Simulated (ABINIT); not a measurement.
# MnRu (P-6m2) in ABINIT: reference runs, part 2 of 2

ABINIT 10.8.3 (patched build).

### Step 3. Single point, PBE, collinear spin, ferromagnetic start (atoms moved at random, drawn with an rms of 0.05 Å)

run.abi reads:

```
# Pseudopotentials
pp_dirpath "./"
pseudos "Ru.GGA_PBE-JTH.xml, Mn.GGA_PBE-JTH.xml"

# Structure
acell 3*1.0
rprim
     4.9609451966     0.0000000000     0.0000000000
    -2.4804725983     4.2963045671     0.0000000000
     0.0000000000     0.0000000000     7.6826950712
ntypat 2
znucl 44 25
natom 2
typat 1 2
xred
     0.3380330000     0.6870440000     0.0068600000
     0.6740890000     0.3343200000     0.5071810000
chkprim 0
chksymtnons 0
tolsym 1.0e-6

# Plane-wave basis
ecut 26.0
pawecutdg 48.0
pawxcdev 0

# k points
kptopt 1
ngkpt 12 12 7
nshiftk 1
shiftk 0.0 0.0 0.0

# Exchange and correlation
ixc 11

# Bands and occupations
nband 21
occopt 3
tsmear 0.00183747

# Spin
nsppol 2
spinat
     0.0000000000     0.0000000000     1.0000000000
     0.0000000000     0.0000000000     4.0000000000

# SCF cycle
nstep 100
tolvrs 1.0e-9

# Output
iomode 3
prtwf 0
prtden 0
prteig 0
prtebands 0
enunit 1
```

Potentials or basis: JTH PAW PBE v2.0.

Started as:

```sh
> mpirun --bind-to none -np 4 abinit run.abi > log 2>&1
```

run.abo:

```text
.Version 10.8.3 of ABINIT
 Symmetries : space group P1 (#  1); Bravais aP (primitive triclinic)
================================================================================
 Values of the parameters that define the memory need of the present run
     intxc =       0    ionmov =       0      iscf =      17    lmnmax =      18
     lnmax =       6     mgfft =      36  mpssoang =       3    mqgrid =    3001
     natom =       2  nloc_mem =       2    nspden =       2   nspinor =       1
    nsppol =       2      nsym =       1    n1xccc =       1    ntypat =       2
    occopt =       3   xclevel =       2
       mpw =        1049          nfft =       20736          nkpt =         506
Pmy_natom=         1
 PAW method is used; the additional fine FFT grid is defined by:
   mgfftf=        48    nfftf =     49152
================================================================================
================================================================================

--------------------------------------------------------------------------------
------------- Echo of variables that govern the present computation ------------
--------------------------------------------------------------------------------
 -outvars: echo values of preprocessed input variables --------
            acell      1.0000000000E+00  1.0000000000E+00  1.0000000000E+00 Bohr
              amu      1.01070000E+02  5.49380500E+01
          chkprim           0
      chksymtnons           0
             ecut      2.60000000E+01 Hartree
           enunit           1
                       outvar_i_n : Printing only first  50 k-points.
              ixc          11
                       outvar_i_n : Printing only first  50 k-points.
         kptrlatt       12    0    0      0   12    0      0    0    7
          kptrlen      5.37788655E+01
            natom           2
            nband          21
            ngfft          24      24      36
          ngfftdg          32      32      48
             nkpt         506
           nspden           2
           nsppol           2
            nstep         100
             nsym           1
           ntypat           2
                       prtocc : prtvol=0, do not print more k-points.
                       1.000000  1.000000  1.000000  1.000000  1.000000  1.000000
                       1.000000  1.000000  1.000000  1.000000  1.000000  1.000000
                       1.000000  1.000000  1.000000  1.000000  0.000000  0.000000
                       0.000000  0.000000  0.000000
                       1.000000  1.000000  1.000000  1.000000  1.000000  1.000000
                       1.000000  1.000000  1.000000  1.000000  1.000000  1.000000
                       1.000000  1.000000  1.000000  1.000000  0.000000  0.000000
                       0.000000  0.000000  0.000000
                       1.000000  1.000000  1.000000  1.000000  1.000000  1.000000
                       1.000000  1.000000  1.000000  1.000000  1.000000  1.000000
                       1.000000  1.000000  1.000000  1.000000  0.000000  0.000000
                       0.000000  0.000000  0.000000
                       1.000000  1.000000  1.000000  1.000000  1.000000  1.000000
                       1.000000  1.000000  1.000000  1.000000  1.000000  1.000000
                       1.000000  1.000000  1.000000  1.000000  0.000000  0.000000
                       0.000000  0.000000  0.000000
                       1.000000  1.000000  1.000000  1.000000  1.000000  1.000000
[... 168 lines left out ...]
                       1.000000  1.000000  1.000000  1.000000  1.000000  1.000000
                       1.000000  1.000000  1.000000  1.000000  0.000000  0.000000
                       0.000000  0.000000  0.000000
                       1.000000  1.000000  1.000000  1.000000  1.000000  1.000000
                       1.000000  1.000000  1.000000  1.000000  1.000000  1.000000
                       1.000000  1.000000  1.000000  1.000000  0.000000  0.000000
                       0.000000  0.000000  0.000000
                       1.000000  1.000000  1.000000  1.000000  1.000000  1.000000
                       1.000000  1.000000  1.000000  1.000000  1.000000  1.000000
                       1.000000  1.000000  1.000000  1.000000  0.000000  0.000000
                       0.000000  0.000000  0.000000
                       1.000000  1.000000  1.000000  1.000000  1.000000  1.000000
                       1.000000  1.000000  1.000000  1.000000  1.000000  1.000000
[... 168 lines left out ...]

 ----iterations are completed or convergence reached----

 Mean square residual over all n,k,spin=   24.435E-09; max=  65.446E-06
 reduced coordinates (array xred) for    2 atoms
       0.338033000000      0.687044000000      0.006860000000
       0.674089000000      0.334320000000      0.507181000000
 rms dE/dt=  1.8486E-02; max dE/dt=  2.7005E-02; dE/dt below (all hartree)
    1      -0.016658218272      0.027004613194     -0.000509670964
    2       0.016971151398     -0.027419138062      0.001890402807

 cartesian coordinates (angstrom) at end:
    1     -0.01440982786384     1.56199897674627     0.02788937903005
    2      1.33079971382581     0.76007868186872     2.06194798044319

 cartesian forces (hartree/bohr) at end:
    1      0.00338941152716    -0.00437690878675     0.00015619998901
    2     -0.00338941152716     0.00437690878675    -0.00015619998901
 frms,max,avg= 3.1973864E-03 4.3769088E-03  -3.154E-05  3.003E-05 -8.986E-05 h/b

 cartesian forces (eV/Angstrom) at end:
    1      0.17429054837293    -0.22506969912250     0.00803212638009
    2     -0.17429054837293     0.22506969912250    -0.00803212638009
 frms,max,avg= 1.6441622E-01 2.2506970E-01  -1.622E-03  1.544E-03 -4.621E-03 e/A
 length scales=  1.000000000000  1.000000000000  1.000000000000 bohr
              =  0.529177210544  0.529177210544  0.529177210544 angstroms
 Fermi (or HOMO) energy (eV) =  12.65709   Average Vxc (eV)= -13.28252
 Eigenvalues (   eV  ) for nkpt= 506  k points, SPIN UP:
 kpt#   1, nband= 21, wtk=  0.00099, kpt=  0.0000  0.0000  0.0000 (reduced coord)
 -66.51620  -60.28434  -35.35480  -35.05830  -35.04581  -30.21990  -29.76674  -29.75569
   4.55900    6.97191   10.30322   10.32032   11.46298   11.74370   11.95542   11.99948
  12.05240   13.95450   14.14060   14.27814   23.01149
 prteigrs : prtvol=0 or 1, do not print more k-points.

 Eigenvalues (   eV  ) for nkpt= 506  k points, SPIN DOWN:
 kpt#   1, nband= 21, wtk=  0.00099, kpt=  0.0000  0.0000  0.0000 (reduced coord)
 -66.51617  -60.28436  -35.35477  -35.05828  -35.04578  -30.21992  -29.76675  -29.75570
   4.55901    6.97191   10.30320   10.32031   11.46300   11.74371   11.95545   11.99950
  12.05241   13.95451   14.14060   14.27815   23.01150
 prteigrs : prtvol=0 or 1, do not print more k-points.

--- !EnergyTerms
iteration_state     : {dtset: 1, }
comment             : Components of total free energy in Hartree
kinetic             :  2.43741060588645E+01
hartree             :  3.23369527978506E+01
xc                  : -7.72382278565127E+00
Ewald energy        : -1.59799023724529E+02
psp_core            :  1.17376677821896E+01
local_psp           : -9.96090718106481E+01
PAW spherical_terms : -1.82571162924567E+00
internal            : -2.00508903311169E+02
'-kT*entropy'       : -6.23668533591274E-04
total_energy        : -2.00509526979703E+02
total_energy_eV     : -5.45614218464364E+03
...

--- !EnergyTermsDC
iteration_state     : {dtset: 1, }
comment             : '"Double-counting" decomposition of free energy'
band_energy         : -1.82824696988785E+01
Ewald energy        : -1.59799023724529E+02
psp_core            :  1.17376677821896E+01
xc_dc               : -2.99881523004437E+01
PAW spherical_terms : -4.17692906009465E+00
internal            : -2.00508907001756E+02
'-kT*entropy'       : -6.23668533591274E-04
total_energy_dc     : -2.00509530670290E+02
total_energy_dc_eV  : -5.45614228506963E+03
...

--- !EnergyTermsWithPAWCore
iteration_state     : {dtset: 1, }
comment             : 'Components of total free energy, including PAW core contributions'
Total energy        : -5.68972690375440E+03
Total energy DC     : -5.68972690744498E+03
Total energy (eV)   : -1.54825356412210E+05
Total energy DC (eV): -1.54825356512636E+05
...

 Cartesian components of stress tensor (hartree/bohr^3)
  sigma(1 1)= -1.90458722E-04  sigma(3 2)=  2.29873088E-07
  sigma(2 2)= -2.30211203E-04  sigma(3 1)= -5.76822459E-07
  sigma(3 3)= -2.76551803E-04  sigma(2 1)= -1.77636981E-05

-Cartesian components of stress tensor (GPa)         [Pressure=  6.8377E+00 GPa]
- sigma(1 1)= -5.60348907E+00  sigma(3 2)=  6.76309976E-03
- sigma(2 2)= -6.77304744E+00  sigma(3 1)= -1.69707027E-02
- sigma(3 3)= -8.13643494E+00  sigma(2 1)= -5.22626042E-01

== END DATASET(S) ==============================================================
================================================================================

 -outvars: echo values of variables after computation  --------
            acell      1.0000000000E+00  1.0000000000E+00  1.0000000000E+00 Bohr
           etotal     -2.0050953067E+02
            fcart      3.3894115272E-03 -4.3769087867E-03  1.5619998901E-04
                      -3.3894115272E-03  4.3769087867E-03 -1.5619998901E-04
            rprim      4.9609451966E+00  0.0000000000E+00  0.0000000000E+00
                      -2.4804725983E+00  4.2963045671E+00  0.0000000000E+00
                       0.0000000000E+00  0.0000000000E+00  7.6826950712E+00
           strten     -1.9045872221E-04 -2.3021120346E-04 -2.7655180254E-04
                       2.2987308846E-07 -5.7682245910E-07 -1.7763698125E-05
           xangst     -1.4409827864E-02  1.5619989767E+00  2.7889379030E-02
                       1.3307997138E+00  7.6007868187E-01  2.0619479804E+00
             xred      3.3803300000E-01  6.8704400000E-01  6.8600000000E-03
                       6.7408900000E-01  3.3432000000E-01  5.0718100000E-01
 Calculation completed.
```

Run time: 5.6 min. Hardware: 4 MPI ranks of Arm Neoverse V1, shared host; peak memory 1.1 GiB.

Results:

* Free energy: -5456.1423 eV
* Pressure: 6.8 GPa
* Largest force: 0.285 eV/Å
* Band gap on the k mesh: none (metal or under the smearing width)
* Net moment: 0.00 μB per cell
* Valence electrons inside the program's atomic spheres: Ru 13.81; Mn 13.33

Forces on the atoms (eV/Å):
```
Ru   0.174 -0.225  0.008
Mn  -0.174  0.225 -0.008
```

Levels at points of the mesh, in eV from the Fermi level:
Spin up:
```tsv
k point	band 11	band 12	band 13	band 14	band 15	band 16	band 17	band 18	band 19	band 20
(0.00, 0.00, 0.00)	-2.35	-2.34	-1.19	-0.91	-0.70	-0.66	-0.60	1.30	1.48	1.62
(0.50, 0.00, 0.00)	-4.16	-2.21	-1.71	-1.10	-0.58	1.35	2.02	2.21	3.65	6.12
(0.00, 0.50, 0.00)	-4.11	-2.19	-1.79	-1.22	-0.59	1.34	2.01	2.23	3.75	6.01
(0.50, 0.50, 0.00)	-4.24	-2.28	-1.59	-0.91	-0.54	1.37	2.08	2.19	3.50	6.29
```
Spin down:
```tsv
k point	band 12	band 13	band 14	band 15	band 16	band 17	band 18	band 19
(0.00, 0.00, 0.00)	-2.34	-1.19	-0.91	-0.70	-0.66	-0.60	1.30	1.48
(0.50, 0.00, 0.00)	-2.21	-1.71	-1.10	-0.58	1.35	2.02	2.21	3.65
(0.00, 0.50, 0.00)	-2.19	-1.79	-1.22	-0.59	1.34	2.01	2.23	3.75
(0.50, 0.50, 0.00)	-2.28	-1.59	-0.91	-0.54	1.37	2.08	2.19	3.50
```

Caveat: the starting moments collapsed, and a magnetic state may lie lower; small starting moments can end in a higher magnetic state in this program.
